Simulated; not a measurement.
**VPt3: one candidate structure**

Where does VPt3 go from the start given, structure listed in a database for this formula (R-3m, No. 166)?

Computed with an electronic-structure code (DFT PBE, scalar-relativistic, plane waves, PAW, unless a step's input says otherwise).

## Step 1: Starting point

The structure is trigonal, space group R-3m (No. 166). Conventional cell: a = 2.770 Å, b = 2.770 Å, c = 27.285 Å, α = 90.00°, β = 90.00°, γ = 120.00°. V (site symmetry -3m) has 6 Pt at 2.64 Å and 6 V at 2.77 Å as nearest neighbours. Pt (site symmetry 3m) is surrounded by 3 V at 2.64 Å and 9 Pt at 2.77 to 2.92 Å. Pt (site symmetry -3m) is surrounded by 12 Pt at 2.77 to 2.92 Å.

Structure file:

```
CELL_PARAMETERS angstrom
1.38518 0.79973 9.09513
-1.38518 0.79973 9.09513
0.00000 -1.59947 9.09513
ATOMIC_POSITIONS crystal
V 0.00000 0.00000 0.00000
Pt 0.25614 0.25614 0.25614
Pt 0.50000 0.50000 0.50000
Pt 0.74386 0.74386 0.74386
```

## Step 2: A first look at the start

The input, input.yaml:

```yaml
crystal:
  lattice:
    - [1.3851809186, 0.7997345762, 9.0951313948]
    - [-1.3851809186, 0.7997345762, 9.0951313948]
    - [0.0, -1.5994691524, 9.0951313948]
  atoms:
    - { symbol: V, position: [0.0, 0.0, 0.0], spin: 2.0 }
    - { symbol: Pt, position: [0.256142, 0.256142, 0.256142] }
    - { symbol: Pt, position: [0.5, 0.5, 0.5] }
    - { symbol: Pt, position: [0.743858, 0.743858, 0.743858] }
basis:
  ecutwfc: 420
kpoints:
  mp_grid: { grid: [6, 6, 6] }
hamiltonian:
  xc: pbe
scf:
  occupations: { method: gaussian, width: 0.1 }
  lower_state_search: "off"
output:
  forces: true
  stress: true
  eigenvalues: true
  populations: true
magnetization:
  spin_polarized: true
```

Launch:

```
$ dft run input.yaml --threads 4 --pin off --max-ram 10240MiB --backend cpu --events-out ev --progress --plain --runs-dir out
```

The log of the run, cut to the lines that bear on the results:

```text
[...]
SCF converged after 25 iterations
Magnetization: -0.0000 μB (33.5000 up, 33.5000 down)
Absolute magnetization: 0.0000 μB (∫|ρ↑−ρ↓|, with the PAW one-centre terms)
Spin contamination: 0.0000 ħ² per cell (⟨S²⟩ above its minimum at these occupations)
Per-site moments (μB) at R_I (Å): [(-1.3483979202124625e-6, 1.0909328925581783), (3.8676529354361223e-7, 1.0909328925581783), (1.152590515781354e-7, 1.142774257823535), (3.867652935667592e-7, 1.0909328925581787)]
Free energy (F): -40482.916134 eV
[...]
E sigma→0 (E₀):  -40482.908622 eV
Entropy (-TS):   -0.015023 eV (-3.756 meV/atom)
Fermi energy:    21.151464 eV
[...]
--- Forces (eV/Å), atoms counted from 1 ---
  atom   1  V      0.00000000     0.00000000    -0.00000000
  atom   2  Pt     0.00000000     0.00000000    -0.05496329
  atom   3  Pt    -0.00000000     0.00000000    -0.00000000
  atom   4  Pt     0.00000000    -0.00000000     0.05496329
[...]
--- Stress (GPa, compression-positive) ---
       -2.121758       0.000000       0.000000
        0.000000      -2.121758       0.000000
        0.000000       0.000000      -1.218532
  P = ⅓ Tr σ = -1.8207 GPa (-18.207 kbar)
--- Band table (eV; the first three rows and the last of 64) ---
[...]
--- Löwdin populations: 4 sites ---
  site symbol       q [e]    m [muB]
     0      V     12.6750    -0.0000
     1     Pt     17.8481     0.0000
     2     Pt     18.0176     0.0000
     3     Pt     17.8481     0.0000
  spilling = 0.009123 (of n_electrons = 67.000000)
```

Wall time 9.5 s (4 threads of Intel Xeon Platinum 8259CL at 2.50GHz (Skylake/Cascade Lake), shared host); peak memory 0.51 GiB.

By site:

```csv
atom,Löwdin electrons
V1,12.68
Pt2,17.85
Pt3,18.02
Pt4,17.85
```

The Löwdin counts miss 0.61 of the 67 electrons, which the atomic orbitals do not span, so they are no charges.

Read-out: pressure -1.8 GPa, largest force 0.05 eV/Å, gap on this mesh none (metal). The gap decides the next run's mesh: 18×18×18 points.

[end of part 1 of 3]
